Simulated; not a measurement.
# B₂H₆OSi: one molecule under many settings

Aim: run B₂H₆OSi under a spread of inputs, and see what each costs and gives.

Method: the settings change from run to run; program: unnamed code, Gaussian basis.

### Step 1. The relaxed structure

The structure was relaxed beforehand with PBE0-D4 in a triple-zeta def2 set.

10 atoms, charge 0, spin multiplicity 1.

Atoms are counted from 1 here; the program's logs count them from 0.

Bond lengths: B1–Si2 2.004 Å, B1–H5 1.197 Å, B1–H6 1.197 Å, Si2–B3 1.997 Å, Si2–O4 1.659 Å, Si2–H7 1.506 Å, B3–H8 1.196 Å, B3–H9 1.195 Å, O4–H10 0.958 Å. Angles: Si2–B1–H5 118.7°, Si2–B1–H6 123.8°, H5–B1–H6 117.5°, B1–Si2–B3 108.8°, B1–Si2–O4 116.4°, B1–Si2–H7 103.0°, B3–Si2–O4 111.1°, B3–Si2–H7 106.1°, O4–Si2–H7 110.7°, Si2–B3–H8 118.4°, Si2–B3–H9 123.3°, H8–B3–H9 118.3°, Si2–O4–H10 117.1°.

### Step 2. PBE0/6-31G

Set apart from the defaults: unrestricted orbitals, atoms shaken by 0.08 Å.

in.yaml

```yaml
crystal:
  periodic: [false, false, false]
  atoms:
    - {symbol: B, position_ang: [-1.466836, 0.929669, -0.194419]}
    - {symbol: Si, position_ang: [0.300682, -0.052613, -0.356491]}
    - {symbol: B, position_ang: [0.807699, -1.284465, 1.312290]}
    - {symbol: O, position_ang: [1.367415, 0.792082, -1.009559]}
    - {symbol: H, position_ang: [-2.470400, 0.214154, 0.409567]}
    - {symbol: H, position_ang: [-1.730480, 1.961972, -0.145692]}
    - {symbol: H, position_ang: [-0.103078, -0.974055, -1.315419]}
    - {symbol: H, position_ang: [0.029692, -2.006136, 1.587312]}
    - {symbol: H, position_ang: [1.951338, -1.055811, 1.525229]}
    - {symbol: H, position_ang: [1.219739, 1.421365, -1.709627]}
basis:
  gaussian: {orbitals: 6-31G}
magnetization: {spin_polarized: true, initial_magnetization: 0}
hamiltonian: {xc: {name: PBE0}}
```

The run is started by

```sh
dft run in.yaml --threads 2 --pin off --events-out ev --progress --plain --max-ram 4352MiB
```

What it wrote:

```text
Functional definition: PBE0
  name "PBE0"
  cite "Adamo & Barone, J. Chem. Phys. 110, 6158 (1999) doi:10.1063/1.478522"
  cite "Perdew, Burke & Ernzerhof, Phys. Rev. Lett. 77, 3865 (1996) doi:10.1103/PhysRevLett.77.3865"
  parent pbe
  parameter a = 0.25
  parameter kappa = 0.804
  parameter beta = 0.06672455060314922
  exchange = (1 - a)*pbe_x(kappa = kappa, mu = beta*pi^2/3) + a*exact_x
  correlation = pbe_c(beta = beta)
660 factors; integrals over basis functions are off by at most 2.8e-4 eV
mean field evaluation 1: about -11356.9566 eV, gradient 3.4e1 eV
mean field evaluation 2: about -11352.2852 eV, gradient 5.0e1 eV
mean field evaluation 4: about -11361.1299 eV, gradient 9.3e-1 eV
mean field evaluation 8: about -11361.1139 eV, gradient 1.7e-2 eV
mean field -11361.11386350 eV, -417.5132336441 hartree, gradient 8.6e-5 eV, S^2 0.000000; 0 other end points of the search recorded, 0 dependent functions left out
reference -11361.11388911 eV, -417.5132345852 hartree; 19, 19 occupied and 33, 33 virtual orbitals, 660 factors
Total energy: -11361.11388911 eV, -417.5132345852 hartree
```

Wall time 1.8 s (2 threads of Intel Xeon Platinum 8259CL at 2.50GHz, shared host).

⟨S²⟩ 0.000.

### Step 3. revPBE0/6-31G

Options: coordinates scaled by 1.25, a point charge of 2.00 e beside it, D3(BJ) dispersion.

in.yaml

```yaml
crystal:
  periodic: [false, false, false]
  atoms:
    - {symbol: B, position_ang: [-1.797985, 1.103606, -0.051668]}
    - {symbol: Si, position_ang: [0.304928, -0.160338, -0.557553]}
    - {symbol: B, position_ang: [0.963449, -1.467716, 1.464551]}
    - {symbol: O, position_ang: [1.899590, 0.953405, -1.278058]}
    - {symbol: H, position_ang: [-2.982182, 0.349191, 0.464673]}
    - {symbol: H, position_ang: [-1.950285, 2.579291, -0.249851]}
    - {symbol: H, position_ang: [-0.256226, -1.423943, -1.835292]}
    - {symbol: H, position_ang: [-0.013214, -2.453439, 2.022080]}
    - {symbol: H, position_ang: [2.272425, -1.295859, 2.162998]}
    - {symbol: H, position_ang: [1.663499, 1.752052, -2.138131]}
basis:
  gaussian: {orbitals: 6-31G, point_charges: [{charge: 2.00, position_ang: [5.240, -0.170, 0.694]}]}
hamiltonian: {xc: {name: revPBE0}, dispersion: d3bj}
```

Same command.

What it wrote, cut to the lines that bear on the results:

```text
Functional definition: revPBE0
  name "revPBE0"
  cite "Zhang & Yang, Phys. Rev. Lett. 80, 890 (1998) doi:10.1103/PhysRevLett.80.890"
  cite "Adamo & Barone, J. Chem. Phys. 110, 6158 (1999) doi:10.1063/1.478522"
  cite "Perdew, Burke & Ernzerhof, Phys. Rev. Lett. 77, 3865 (1996) doi:10.1103/PhysRevLett.77.3865"
[...]
659 factors; integrals over basis functions are off by at most 3.0e-4 eV
[...]
mean field -11362.91195771 eV, -417.5793123874 hartree, gradient 3.5e-5 eV, S^2 0.000000; 0 other end points of the search recorded, 0 dependent functions left out
reference -11362.91199311 eV, -417.5793136885 hartree; 19, 19 occupied and 33, 33 virtual orbitals, 659 factors
Total energy: -11363.39915416 eV, -417.5972165266 hartree
```

It took 1.3 s on 2 threads of Intel Xeon Platinum 8259CL at 2.50GHz, shared host.

### Step 4. SVWN5/cc-pVTZ

in.yaml

```yaml
crystal:
  periodic: [false, false, false]
  atoms:
    - {symbol: B, position_ang: [-1.438388, 0.882885, -0.041334]}
    - {symbol: Si, position_ang: [0.243942, -0.128271, -0.446042]}
    - {symbol: B, position_ang: [0.770759, -1.174172, 1.171641]}
    - {symbol: O, position_ang: [1.519672, 0.762724, -1.022447]}
    - {symbol: H, position_ang: [-2.385745, 0.279353, 0.371738]}
    - {symbol: H, position_ang: [-1.560228, 2.063433, -0.199881]}
    - {symbol: H, position_ang: [-0.204981, -1.139155, -1.468234]}
    - {symbol: H, position_ang: [-0.010571, -1.962751, 1.617664]}
    - {symbol: H, position_ang: [1.817940, -1.036687, 1.730399]}
    - {symbol: H, position_ang: [1.330799, 1.401641, -1.710505]}
basis:
  gaussian: {orbitals: cc-pVTZ}
hamiltonian: {xc: {name: SVWN5}}
```

Same command.

What it wrote:

```text
Functional definition: SVWN5
  name "SVWN5"
  cite "Dirac, Proc. Camb. Phil. Soc. 26, 376 (1930) doi:10.1017/S0305004100016108"
  cite "Slater, Phys. Rev. 81, 385 (1951) doi:10.1103/PhysRev.81.385"
  cite "Vosko, Wilk & Nusair, Can. J. Phys. 58, 1200 (1980) doi:10.1139/p80-159"
  exchange = slater_x
  correlation = vwn5_c
1226 factors; their error is unknown
mean field evaluation 1: about -11304.2340 eV, gradient 6.5e1 eV
mean field evaluation 2: about -11239.6961 eV, gradient 1.5e2 eV
mean field evaluation 4: about -11312.0468 eV, gradient 1.1e1 eV
mean field evaluation 8: about -11312.3696 eV, gradient 2.2e-1 eV
mean field evaluation 16: about -11312.3253 eV, gradient 1.7e-4 eV
mean field -11312.32531888 eV, -415.7202876993 hartree, gradient 6.0e-5 eV, S^2 0.000000; 0 other end points of the search recorded, 0 dependent functions left out
reference -11312.32536224 eV, -415.7202892927 hartree; 19, 19 occupied and 189, 189 virtual orbitals, 1226 factors
Total energy: -11312.32536224 eV, -415.7202892927 hartree
```

It took 1.8 s on 2 threads of Intel Xeon Platinum 8259CL at 2.50GHz, shared host.

### Step 5. SVWN5/def2-mTZVPP

Edit in.yaml of step 4 so:

```diff
@@ -14,3 +14,4 @@
 basis:
-  gaussian: {orbitals: cc-pVTZ}
+  gaussian: {orbitals: def2-mTZVPP}
 hamiltonian: {xc: {name: SVWN5}}
+output: {forces: true}
```

Launched as before.

What it wrote, cut to the lines that bear on the results:

```text
Functional definition: SVWN5
  name "SVWN5"
  cite "Dirac, Proc. Camb. Phil. Soc. 26, 376 (1930) doi:10.1017/S0305004100016108"
  cite "Slater, Phys. Rev. 81, 385 (1951) doi:10.1103/PhysRev.81.385"
  cite "Vosko, Wilk & Nusair, Can. J. Phys. 58, 1200 (1980) doi:10.1139/p80-159"
[...]
1091 factors; their error is unknown
[...]
mean field -11312.07522423 eV, -415.7110968905 hartree, gradient 6.8e-5 eV, S^2 0.000000; 0 other end points of the search recorded, 0 dependent functions left out
[...]
reference -11312.07527533 eV, -415.7110987682 hartree; 19, 19 occupied and 100, 100 virtual orbitals, 1091 factors
Total energy: -11312.07527533 eV, -415.7110987682 hartree
Atom 0 at    -1.438388     0.882885    -0.041334 Å, force     0.358522    -0.308222    -0.072533 eV/Å
Atom 1 at     0.243942    -0.128271    -0.446042 Å, force    -0.097003     0.145556     0.479054 eV/Å
Atom 2 at     0.770759    -1.174172     1.171641 Å, force    -0.192938     0.220365    -0.390430 eV/Å
Atom 3 at     1.519672     0.762724    -1.022447 Å, force     0.198489    -0.424132     0.406800 eV/Å
Atom 4 at    -2.385745     0.279353     0.371738 Å, force    -0.154052    -0.131414     0.062280 eV/Å
Atom 5 at    -1.560228     2.063433    -0.199881 Å, force     0.036097     0.206651    -0.035240 eV/Å
Atom 6 at    -0.204981    -1.139155    -1.468234 Å, force    -0.085520    -0.133187    -0.077519 eV/Å
Atom 7 at    -0.010571    -1.962751     1.617664 Å, force    -0.157847    -0.126911     0.048943 eV/Å
Atom 8 at     1.817940    -1.036687     1.730399 Å, force     0.199588     0.068722     0.064117 eV/Å
Atom 9 at     1.330799     1.401641    -1.710505 Å, force    -0.105337     0.482574    -0.485471 eV/Å
Dipole moment:    -0.156360     0.116608    -0.153121 e Å
```

Run time: 1.4 s. Hardware: 2 threads of Intel Xeon Platinum 8259CL at 2.50GHz, shared host.

Largest force 0.693 eV/Å, dipole 1.19 D.

### Step 6. B2PLYP/aug-cc-pVTZ

This run has atoms shaken by 0.03 Å.

in.yaml

```yaml
crystal:
  periodic: [false, false, false]
  atoms:
    - {symbol: B, position_ang: [-1.488235, 0.911622, -0.051329]}
    - {symbol: Si, position_ang: [0.216185, -0.117077, -0.441538]}
    - {symbol: B, position_ang: [0.707175, -1.177556, 1.157774]}
    - {symbol: O, position_ang: [1.491485, 0.799980, -1.047332]}
    - {symbol: H, position_ang: [-2.415260, 0.291165, 0.371037]}
    - {symbol: H, position_ang: [-1.554737, 2.099091, -0.174264]}
    - {symbol: H, position_ang: [-0.239043, -1.157697, -1.475224]}
    - {symbol: H, position_ang: [-0.057440, -1.943676, 1.611146]}
    - {symbol: H, position_ang: [1.843417, -1.026160, 1.662888]}
    - {symbol: H, position_ang: [1.358699, 1.348068, -1.698599]}
basis:
  gaussian: {orbitals: aug-cc-pVTZ}
hamiltonian: {xc: {name: B2PLYP}}
output: {forces: true}
```

Launched as before.

What it wrote, cut to the lines that bear on the results:

```text
Functional definition: B2PLYP
  name "B2PLYP"
  cite "Grimme, J. Chem. Phys. 124, 034108 (2006) doi:10.1063/1.2148954"
  cite "Becke, Phys. Rev. A 38, 3098 (1988) doi:10.1103/PhysRevA.38.3098"
  cite "Lee, Yang & Parr, Phys. Rev. B 37, 785 (1988) doi:10.1103/PhysRevB.37.785"
[...]
1836 factors; integrals over basis functions are off by at most 1.5e-3 eV
[...]
mean field -11363.96877427 eV, -417.6181496796 hartree, gradient 4.1e-6 eV, S^2 0.000000; 0 other end points of the search recorded, 0 dependent functions left out
8 core orbitals not correlated: weight in the atoms' cores, before any rotation towards them, 1.000 or more for the frozen orbitals, at most 0.000 for the correlated occupied ones
reference -11363.96898397 eV, -417.6181573860 hartree; 11, 11 occupied and 307, 307 virtual orbitals, 1836 factors
second order -18.75905221 eV of doubles, -0.00000000 eV of singles
[...]
Atom 0 at    -1.488235     0.911622    -0.051329 Å, force     0.347393    -0.018050     0.111640 eV/Å
Atom 1 at     0.216185    -0.117077    -0.441538 Å, force    -0.436730     0.072010    -0.816062 eV/Å
Atom 2 at     0.707175    -1.177556     1.157774 Å, force     1.723847     0.404519     0.406260 eV/Å
Atom 3 at     1.491485     0.799980    -1.047332 Å, force     0.896801    -4.884322     5.676295 eV/Å
Atom 4 at    -2.415260     0.291165     0.371037 Å, force    -0.026858     0.144439    -0.093321 eV/Å
Atom 5 at    -1.554737     2.099091    -0.174264 Å, force    -0.152353    -0.164774    -0.009802 eV/Å
Atom 6 at    -0.239043    -1.157697    -1.475224 Å, force     0.213211     0.366760     0.315431 eV/Å
Atom 7 at    -0.057440    -1.943676     1.611146 Å, force    -0.182465    -0.210205     0.200129 eV/Å
Atom 8 at     1.843417    -1.026160     1.662888 Å, force    -1.239293    -0.284695    -0.362375 eV/Å
Atom 9 at     1.358699     1.348068    -1.698599 Å, force    -1.143554     4.574317    -5.428195 eV/Å
Dipole moment:    -0.187352     0.101877    -0.086576 e Å
```

Run time: 65 s. Hardware: 2 threads of Intel Xeon Platinum 8259CL at 2.50GHz, shared host; peak memory 1.4 GiB.

Largest force 7.542 eV/Å, dipole 1.11 D.

(Part 1 of 2 ends here.)
